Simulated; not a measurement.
**Cl₃HSZr: one molecule under many settings**

How do the results and run time of Cl₃HSZr respond when the settings are drawn wide?

Computed with an electronic-structure code, Gaussian basis. Level: the settings change from run to run.

**1. The molecule**

An earlier PBE0-D4 in a triple-zeta def2 set relaxation fixed the geometry. Zr takes a core potential in def2 sets; no spin-orbit term is included.

SMILES `[SH][Zr]([Cl])([Cl])[Cl]`, 6 atoms, charge 0, spin multiplicity 1.

Atoms are counted from 1 here; the program's logs count them from 0.

Bond lengths: S1–Zr2 2.411 Å, S1–H6 1.350 Å, Zr2–Cl3 2.316 Å, Zr2–Cl4 2.324 Å, Zr2–Cl5 2.324 Å. Angles: Zr2–S1–H6 90.0°, S1–Zr2–Cl3 106.0°, S1–Zr2–Cl4 108.9°, S1–Zr2–Cl5 108.9°, Cl3–Zr2–Cl4 112.3°, Cl3–Zr2–Cl5 112.3°, Cl4–Zr2–Cl5 108.4°.

**2. SVWN5/def2-SVP**

Options: charge +1, multiplicity 2.

Contents of in.yaml:

```yaml
crystal:
  periodic: [false, false, false]
  atoms:
    - {symbol: S, position_ang: [-1.764391, 0.868435, -0.029216]}
    - {symbol: Zr, position_ang: [0.503282, 0.052351, 0.049147]}
    - {symbol: Cl, position_ang: [1.829849, 1.899002, 0.490404]}
    - {symbol: Cl, position_ang: [0.662287, -1.565890, 1.709051]}
    - {symbol: Cl, position_ang: [1.018386, -0.934901, -1.990322]}
    - {symbol: H, position_ang: [-2.207313, -0.382897, -0.275163]}
basis:
  gaussian: {orbitals: def2-SVP}
total_charge: 1
magnetization: {spin_polarized: true, initial_magnetization: 1}
hamiltonian: {xc: {name: SVWN5}}
output: {forces: true}
```

On the command line:

```
> dft run in.yaml --threads 4 --pin off --events-out ev --progress --plain --max-ram 10444MiB
```

What it wrote:

```text
Functional definition: SVWN5
  name "SVWN5"
  cite "Dirac, Proc. Camb. Phil. Soc. 26, 376 (1930) doi:10.1017/S0305004100016108"
  cite "Slater, Phys. Rev. 81, 385 (1951) doi:10.1103/PhysRev.81.385"
  cite "Vosko, Wilk & Nusair, Can. J. Phys. 58, 1200 (1980) doi:10.1139/p80-159"
  exchange = slater_x
  correlation = vwn5_c
1126 factors; their error is unknown
mean field evaluation 1: about -49518.7228 eV, gradient 2.3e1 eV
mean field evaluation 2: about -49510.9843 eV, gradient 3.8e1 eV
mean field evaluation 4: about -49521.3475 eV, gradient 8.2e0 eV
mean field evaluation 8: about -49521.6696 eV, gradient 3.5e0 eV
mean field evaluation 16: about -49521.7404 eV, gradient 5.8e-3 eV
mean field evaluation 32: about -49521.0925 eV, gradient 7.7e0 eV
mean field evaluation 64: about -49520.8567 eV, gradient 3.1e0 eV
mean field -49521.74037368 eV, -1819.8903916914 hartree, gradient 1.2e-5 eV, S^2 0.752382; 10 other end points of the search recorded, 0 dependent functions left out
the calculation of the forces begins
reference -49521.74045466 eV, -1819.8903946674 hartree; 40, 39 occupied and 68, 69 virtual orbitals, 1126 factors
Total energy: -49521.74045466 eV, -1819.8903946674 hartree
Atom 0 at    -1.764391     0.868435    -0.029216 Å, force    -0.876186     0.986021     0.077717 eV/Å
Atom 1 at     0.503282     0.052351     0.049147 Å, force     2.141671    -0.265503     0.162700 eV/Å
Atom 2 at     1.829849     1.899002     0.490404 Å, force    -0.464580    -0.533719    -0.134899 eV/Å
Atom 3 at     0.662287    -1.565890     1.709051 Å, force    -0.181926     0.298602    -0.212870 eV/Å
Atom 4 at     1.018386    -0.934901    -1.990322 Å, force    -0.227789     0.216194     0.258283 eV/Å
Atom 5 at    -2.207313    -0.382897    -0.275163 Å, force    -0.391189    -0.701594    -0.150930 eV/Å
Dipole moment:    -0.767059    -0.042904    -0.080099 e Å
```

Wall time 2.7 s (4 threads of Intel Xeon Platinum 8488C, shared host).

Largest force 2.164 eV/Å, ⟨S²⟩ 0.752.

**3. BHLYP/def2-SVPD**

Options: charge -1, multiplicity 2, restricted open-shell orbitals, a grid of angular degree 47, D3(BJ) dispersion.

in.yaml: that of step 2 with these lines changed.

```diff
@@ -10,6 +10,5 @@
 basis:
-  gaussian: {orbitals: def2-SVP}
-total_charge: 1
-magnetization: {spin_polarized: true, initial_magnetization: 1}
-hamiltonian: {xc: {name: SVWN5}}
-output: {forces: true}
+  gaussian: {orbitals: def2-SVPD, final_grid: {core_spheres: 20, valence_spheres: 16, degree: 47}}
+total_charge: -1
+magnetization: {spin_polarized: false, initial_magnetization: 1}
+hamiltonian: {xc: {name: BHLYP}, dispersion: d3bj}
```

The command is unchanged.

What it wrote (excerpt; [...] marks lines left out):

```text
Functional definition: BHLYP
  name "BHLYP"
  cite "Becke, J. Chem. Phys. 98, 1372 (1993) doi:10.1063/1.464304"
  cite "Becke, Phys. Rev. A 38, 3098 (1988) doi:10.1103/PhysRevA.38.3098"
  cite "Lee, Yang & Parr, Phys. Rev. B 37, 785 (1988) doi:10.1103/PhysRevB.37.785"
[...]
1380 factors; integrals over basis functions are off by at most 1.1e-3 eV
[...]
mean field -49692.24966019 eV, -1826.1564923952 hartree, gradient 1.0e-5 eV, S^2 0.750000; 8 other end points of the search recorded, 0 dependent functions left out
reference -49692.24984045 eV, -1826.1564990198 hartree; 41, 40 occupied and 109, 110 virtual orbitals, 1380 factors
Total energy: -49692.72326966 eV, -1826.1738972225 hartree
```

Wall time 24 s (4 threads of Intel Xeon Platinum 8488C, shared host); peak memory 0.78 GiB.

**4. B97M-V/def2-mTZVP**

Set apart from the defaults: multiplicity 3, coordinates scaled by 1.25, the search for lower states set to light.

Contents of in.yaml:

```yaml
crystal:
  periodic: [false, false, false]
  atoms:
    - {symbol: S, position_ang: [-2.205489, 1.085544, -0.036520]}
    - {symbol: Zr, position_ang: [0.629102, 0.065438, 0.061433]}
    - {symbol: Cl, position_ang: [2.287312, 2.373752, 0.613005]}
    - {symbol: Cl, position_ang: [0.827859, -1.957362, 2.136314]}
    - {symbol: Cl, position_ang: [1.272982, -1.168626, -2.487902]}
    - {symbol: H, position_ang: [-2.759141, -0.478621, -0.343954]}
basis:
  gaussian: {orbitals: def2-mTZVP}
magnetization: {spin_polarized: true, initial_magnetization: 2}
hamiltonian: {xc: {name: B97M-V}}
scf: {lower_state_search: light}
output: {forces: true}
```

Launched as before.

What it wrote (excerpt; [...] marks lines left out):

```text
Functional definition: B97M-V
  name "B97M-V"
  cite "Mardirossian & Head-Gordon, J. Chem. Phys. 142, 074111 (2015) doi:10.1063/1.4907719"
  cite "Becke, J. Chem. Phys. 107, 8554 (1997) doi:10.1063/1.475007"
  cite "Vydrov & Van Voorhis, J. Chem. Phys. 133, 244103 (2010) doi:10.1063/1.3521275"
  # Of w^i u^j: cxij and so on, Table III.
[...]
  gx(w, u) = cx00 + cx01*u + cx02*u^2 + (cx10 + cx11*u)*w
  gss(w, u) = css00 + css02*u^2 + css10*w + (css32*w^3 + css42*w^4)*u^2
  gos(w, u) = cos00 + cos01*u + cos03*u^3 + cos10*w + cos32*w^3*u^2
[...]
      + integral(e_c_pw_mod_opposite_spin*gos(b97_w_opposite, b97_u_opposite)) + vv10(b, c)
1278 factors; their error is unknown
[...]
mean field -49689.35054262 eV, -1826.0499517899 hartree, gradient 2.9e-6 eV, S^2 2.012689; 10 other end points of the search recorded, 0 dependent functions left out
[...]
reference -49689.35063832 eV, -1826.0499553066 hartree; 41, 39 occupied and 83, 85 virtual orbitals, 1278 factors
Total energy: -49689.35063832 eV, -1826.0499553066 hartree
Atom 0 at    -2.205489     1.085544    -0.036520 Å, force     0.137904    -3.954780    -0.695088 eV/Å
Atom 1 at     0.629102     0.065438     0.061433 Å, force     1.394640    -0.460102    -0.267146 eV/Å
Atom 2 at     2.287312     2.373752     0.613005 Å, force    -1.575701    -2.058463    -0.380524 eV/Å
Atom 3 at     0.827859    -1.957362     2.136314 Å, force    -0.262683     1.846600    -1.711329 eV/Å
Atom 4 at     1.272982    -1.168626    -2.487902 Å, force    -0.794347     1.222488     2.356135 eV/Å
Atom 5 at    -2.759141    -0.478621    -0.343954 Å, force     1.100188     3.404258     0.697952 eV/Å
Dipole moment:    -1.106009     0.139354    -0.079815 e Å
```

It took 69 s on 4 threads of Intel Xeon Platinum 8488C, shared host; peak memory 0.68 GiB.

Largest force 4.018 eV/Å, dipole 5.37 D, ⟨S²⟩ 2.013.

**5. LC-wPBE/def2-SVP**

Contents of in.yaml:

```yaml
crystal:
  periodic: [false, false, false]
  atoms:
    - {symbol: S, position_ang: [-1.764391, 0.868435, -0.029216]}
    - {symbol: Zr, position_ang: [0.503282, 0.052351, 0.049147]}
    - {symbol: Cl, position_ang: [1.829849, 1.899002, 0.490404]}
    - {symbol: Cl, position_ang: [0.662287, -1.565890, 1.709051]}
    - {symbol: Cl, position_ang: [1.018386, -0.934901, -1.990322]}
    - {symbol: H, position_ang: [-2.207313, -0.382897, -0.275163]}
basis:
  gaussian: {orbitals: def2-SVP}
hamiltonian: {xc: {name: LC-wPBE}}
output: {forces: true}
```

The command is unchanged.

What it wrote (excerpt; [...] marks lines left out):

```text
Functional definition: LC-wPBE
  name "LC-wPBE"
  cite "Vydrov & Scuseria, J. Chem. Phys. 125, 234109 (2006) doi:10.1063/1.2409292"
  cite "Heyd & Scuseria, J. Chem. Phys. 120, 7274 (2004) doi:10.1063/1.1668634"
  cite "Ernzerhof & Perdew, J. Chem. Phys. 109, 3313 (1998) doi:10.1063/1.476928"
  cite "Perdew, Burke & Ernzerhof, Phys. Rev. Lett. 77, 3865 (1996) doi:10.1103/PhysRevLett.77.3865"
  parent pbe
[...]
1126 factors; their error is unknown
369 factors; integrals over basis functions are off by at most 1.4e-5 eV
[...]
mean field -49679.41788306 eV, -1825.6849332837 hartree, gradient 5.4e-5 eV, S^2 0.000000; 0 other end points of the search recorded, 0 dependent functions left out
[...]
reference -49679.41788308 eV, -1825.6849332842 hartree; 40, 40 occupied and 68, 68 virtual orbitals, 1126 factors
Total energy: -49679.41788308 eV, -1825.6849332842 hartree
Atom 0 at    -1.764391     0.868435    -0.029216 Å, force     0.176124    -0.066042     0.006039 eV/Å
Atom 1 at     0.503282     0.052351     0.049147 Å, force    -0.074809     0.083297     0.006404 eV/Å
Atom 2 at     1.829849     1.899002     0.490404 Å, force    -0.037252    -0.062140    -0.014144 eV/Å
Atom 3 at     0.662287    -1.565890     1.709051 Å, force    -0.006965     0.037504    -0.045065 eV/Å
Atom 4 at     1.018386    -0.934901    -1.990322 Å, force    -0.016437     0.020725     0.053103 eV/Å
Atom 5 at    -2.207313    -0.382897    -0.275163 Å, force    -0.040661    -0.013344    -0.006338 eV/Å
Dipole moment:    -0.110647    -0.120961    -0.029375 e Å
```

Run time: 1.8 s. Hardware: 4 threads of Intel Xeon Platinum 8488C, shared host.

Largest force 0.188 eV/Å, dipole 0.80 D.

**6. wPBEh/cc-pVTZ-DK**

Options: multiplicity 3, high accuracy.

in.yaml: that of step 5 with these lines changed.

```diff
@@ -10,4 +10,6 @@
 basis:
-  gaussian: {orbitals: def2-SVP}
-hamiltonian: {xc: {name: LC-wPBE}}
+  gaussian: {orbitals: cc-pVTZ-DK}
+magnetization: {spin_polarized: true, initial_magnetization: 2}
+hamiltonian: {xc: {name: wPBEh}}
+accuracy: high
 output: {forces: true}
```

Launched as before.

What it wrote (excerpt; [...] marks lines left out):

```text
Functional definition: wPBEh
  name "wPBEh"
  cite "Heyd, Scuseria & Ernzerhof, J. Chem. Phys. 118, 8207 (2003) doi:10.1063/1.1564060"
  cite "Krukau, Vydrov, Izmaylov & Scuseria, J. Chem. Phys. 125, 224106 (2006) doi:10.1063/1.2404663"
  cite "Heyd & Scuseria, J. Chem. Phys. 120, 7274 (2004) doi:10.1063/1.1668634"
  cite "Ernzerhof & Perdew, J. Chem. Phys. 109, 3313 (1998) doi:10.1063/1.476928"
  cite "Perdew, Burke & Ernzerhof, Phys. Rev. Lett. 77, 3865 (1996) doi:10.1103/PhysRevLett.77.3865"
  parent pbe
[...]
3703 factors; integrals over basis functions are off by at most 4.1e-9 eV
156 factors; integrals over basis functions are off by at most 9.9e-10 eV
[...]
mean field -146464.53583707 eV, -5382.4724147843 hartree, gradient 8.9e-8 eV, S^2 2.006817; 10 other end points of the search recorded, 0 dependent functions left out
[...]
reference -146464.53584369 eV, -5382.4724150276 hartree; 55, 53 occupied and 172, 174 virtual orbitals, 3703 factors
Total energy: -146464.53584369 eV, -5382.4724150276 hartree
Relativity: scalar
Atom 0 at    -1.764391     0.868435    -0.029216 Å, force    -1.435802     0.463652    -0.058916 eV/Å
Atom 1 at     0.503282     0.052351     0.049147 Å, force     1.986106    -0.653326     0.060641 eV/Å
Atom 2 at     1.829849     1.899002     0.490404 Å, force     0.655551     0.942671     0.228080 eV/Å
Atom 3 at     0.662287    -1.565890     1.709051 Å, force    -0.205958    -0.372650     0.738414 eV/Å
Atom 4 at     1.018386    -0.934901    -1.990322 Å, force    -0.057534    -0.102840    -0.835527 eV/Å
Atom 5 at    -2.207313    -0.382897    -0.275163 Å, force    -0.942362    -0.277508    -0.132691 eV/Å
Dipole moment:    -1.001418     0.051893    -0.087740 e Å
```

Wall time 1.8 min (4 threads of Intel Xeon Platinum 8488C, shared host); peak memory 2.5 GiB.

Largest force 2.092 eV/Å, dipole 4.83 D, ⟨S²⟩ 2.007.

**7. HSE06/ANO-RCC-VTZP**

Options: a point charge of 0.50 e beside it, high accuracy.

in.yaml: that of step 6 with these lines changed.

```diff
@@ -10,5 +10,4 @@
 basis:
-  gaussian: {orbitals: cc-pVTZ-DK}
-magnetization: {spin_polarized: true, initial_magnetization: 2}
-hamiltonian: {xc: {name: wPBEh}}
+  gaussian: {orbitals: ANO-RCC-VTZP, point_charges: [{charge: 0.50, position_ang: [5.938, 0.306, -0.864]}]}
+hamiltonian: {xc: {name: HSE06}}
 accuracy: high
```

Same command.

What it wrote (excerpt; [...] marks lines left out):

```text
Functional definition: HSE06
  name "HSE06"
  cite "Heyd, Scuseria & Ernzerhof, J. Chem. Phys. 118, 8207 (2003) doi:10.1063/1.1564060"
  cite "Krukau, Vydrov, Izmaylov & Scuseria, J. Chem. Phys. 125, 224106 (2006) doi:10.1063/1.2404663"
  cite "Heyd & Scuseria, J. Chem. Phys. 120, 7274 (2004) doi:10.1063/1.1668634"
  cite "Ernzerhof & Perdew, J. Chem. Phys. 109, 3313 (1998) doi:10.1063/1.476928"
  cite "Perdew, Burke & Ernzerhof, Phys. Rev. Lett. 77, 3865 (1996) doi:10.1103/PhysRevLett.77.3865"
  parent pbe
[...]
  # The whole range is PBE's own exchange, as in plane waves. The composition of these papers is wPBEh.
[...]
3898 factors; integrals over basis functions are off by at most 4.6e-9 eV
166 factors; integrals over basis functions are off by at most 1.1e-9 eV
[...]
mean field -146466.59527266 eV, -5382.5480976464 hartree, gradient 5.3e-8 eV, S^2 0.000000; 0 other end points of the search recorded, 0 dependent functions left out
[...]
reference -146466.59527873 eV, -5382.5480978694 hartree; 54, 54 occupied and 164, 164 virtual orbitals, 3898 factors
Total energy: -146466.59527873 eV, -5382.5480978694 hartree
Relativity: scalar
Atom 0 at    -1.764391     0.868435    -0.029216 Å, force     0.119923    -0.009741     0.001378 eV/Å
Atom 1 at     0.503282     0.052351     0.049147 Å, force    -0.392415    -0.110752     0.081541 eV/Å
Atom 2 at     1.829849     1.899002     0.490404 Å, force     0.164362     0.091336     0.007107 eV/Å
Atom 3 at     0.662287    -1.565890     1.709051 Å, force     0.045636     0.047221    -0.053180 eV/Å
Atom 4 at     1.018386    -0.934901    -1.990322 Å, force     0.087715    -0.008423    -0.034711 eV/Å
Atom 5 at    -2.207313    -0.382897    -0.275163 Å, force    -0.014805    -0.018504    -0.000728 eV/Å
Dipole moment:    -0.328696    -0.071439     0.012339 e Å
```

It took 4.5 min on 4 threads of Intel Xeon Platinum 8488C, shared host; peak memory 2 GiB.

Largest force 0.416 eV/Å, dipole 1.62 D.

**8. revPBE/def2-TZVPP**

This run has charge -1, multiplicity 2, atoms shaken by 0.03 Å, high accuracy.

Contents of in.yaml:

```yaml
crystal:
  periodic: [false, false, false]
  atoms:
    - {symbol: S, position_ang: [-1.763908, 0.876935, 0.007012]}
    - {symbol: Zr, position_ang: [0.537073, 0.008614, 0.053709]}
    - {symbol: Cl, position_ang: [1.795374, 1.940532, 0.504670]}
    - {symbol: Cl, position_ang: [0.716596, -1.532815, 1.735711]}
    - {symbol: Cl, position_ang: [0.984062, -0.902247, -1.990068]}
    - {symbol: H, position_ang: [-2.267988, -0.352323, -0.224803]}
basis:
  gaussian: {orbitals: def2-TZVPP}
total_charge: -1
magnetization: {spin_polarized: true, initial_magnetization: 1}
hamiltonian: {xc: {name: revPBE}}
accuracy: high
```

The command is unchanged.

What it wrote (excerpt; [...] marks lines left out):

```text
Functional definition: revPBE
  name "revPBE"
  cite "Zhang & Yang, Phys. Rev. Lett. 80, 890 (1998) doi:10.1103/PhysRevLett.80.890"
  cite "Perdew, Burke & Ernzerhof, Phys. Rev. Lett. 77, 3865 (1996) doi:10.1103/PhysRevLett.77.3865"
[...]
3794 factors; integrals over basis functions are off by at most 1.4e-8 eV
[...]
mean field -49702.79185368 eV, -1826.5439108606 hartree, gradient 5.4e-8 eV, S^2 0.753382; 8 other end points of the search recorded, 0 dependent functions left out
reference -49702.79186103 eV, -1826.5439111307 hartree; 41, 40 occupied and 197, 198 virtual orbitals, 3794 factors
Total energy: -49702.79186103 eV, -1826.5439111307 hartree
```

Wall time 19 s (4 threads of Intel Xeon Platinum 8488C, shared host); peak memory 1.5 GiB.

⟨S²⟩ 0.753.

**9. The runs in one table**

```
             level  charge  multiplicity               geometry  functions  energy (eV)     time
    SVWN5/def2-SVP       1             2                relaxed        108   -49521.740    2.7 s
   BHLYP/def2-SVPD      -1             2                relaxed        150   -49692.723     24 s
 B97M-V/def2-mTZVP       0             3                 scaled        124   -49689.351     69 s
  LC-wPBE/def2-SVP       0             1                relaxed        108   -49679.418    1.8 s
  wPBEh/cc-pVTZ-DK       0             3                relaxed        227  -146464.536  1.8 min
HSE06/ANO-RCC-VTZP       0             1  relaxed, point charge        218  -146466.595  4.5 min
 revPBE/def2-TZVPP      -1             2                 shaken        238   -49702.792     19 s
```

**10. What came out**

| quantity | value |
| --- | --- |
| runs | 7 |
| quickest | LC-wPBE/def2-SVP, 1.8 s |
| slowest | HSE06/ANO-RCC-VTZP, 4.5 min |

What this shows: The runs differ in state or geometry as well as level, so their energies can't be set against each other. Run time spans a factor of 153, from LC-wPBE/def2-SVP to HSE06/ANO-RCC-VTZP. The jobs differ in tasks and options as well as level. At the PBE0-D4/def2-TZVP geometry and in the same state, the sound runs without point charges leave forces up to 0.19 eV/Å (LC-wPBE/def2-SVP).
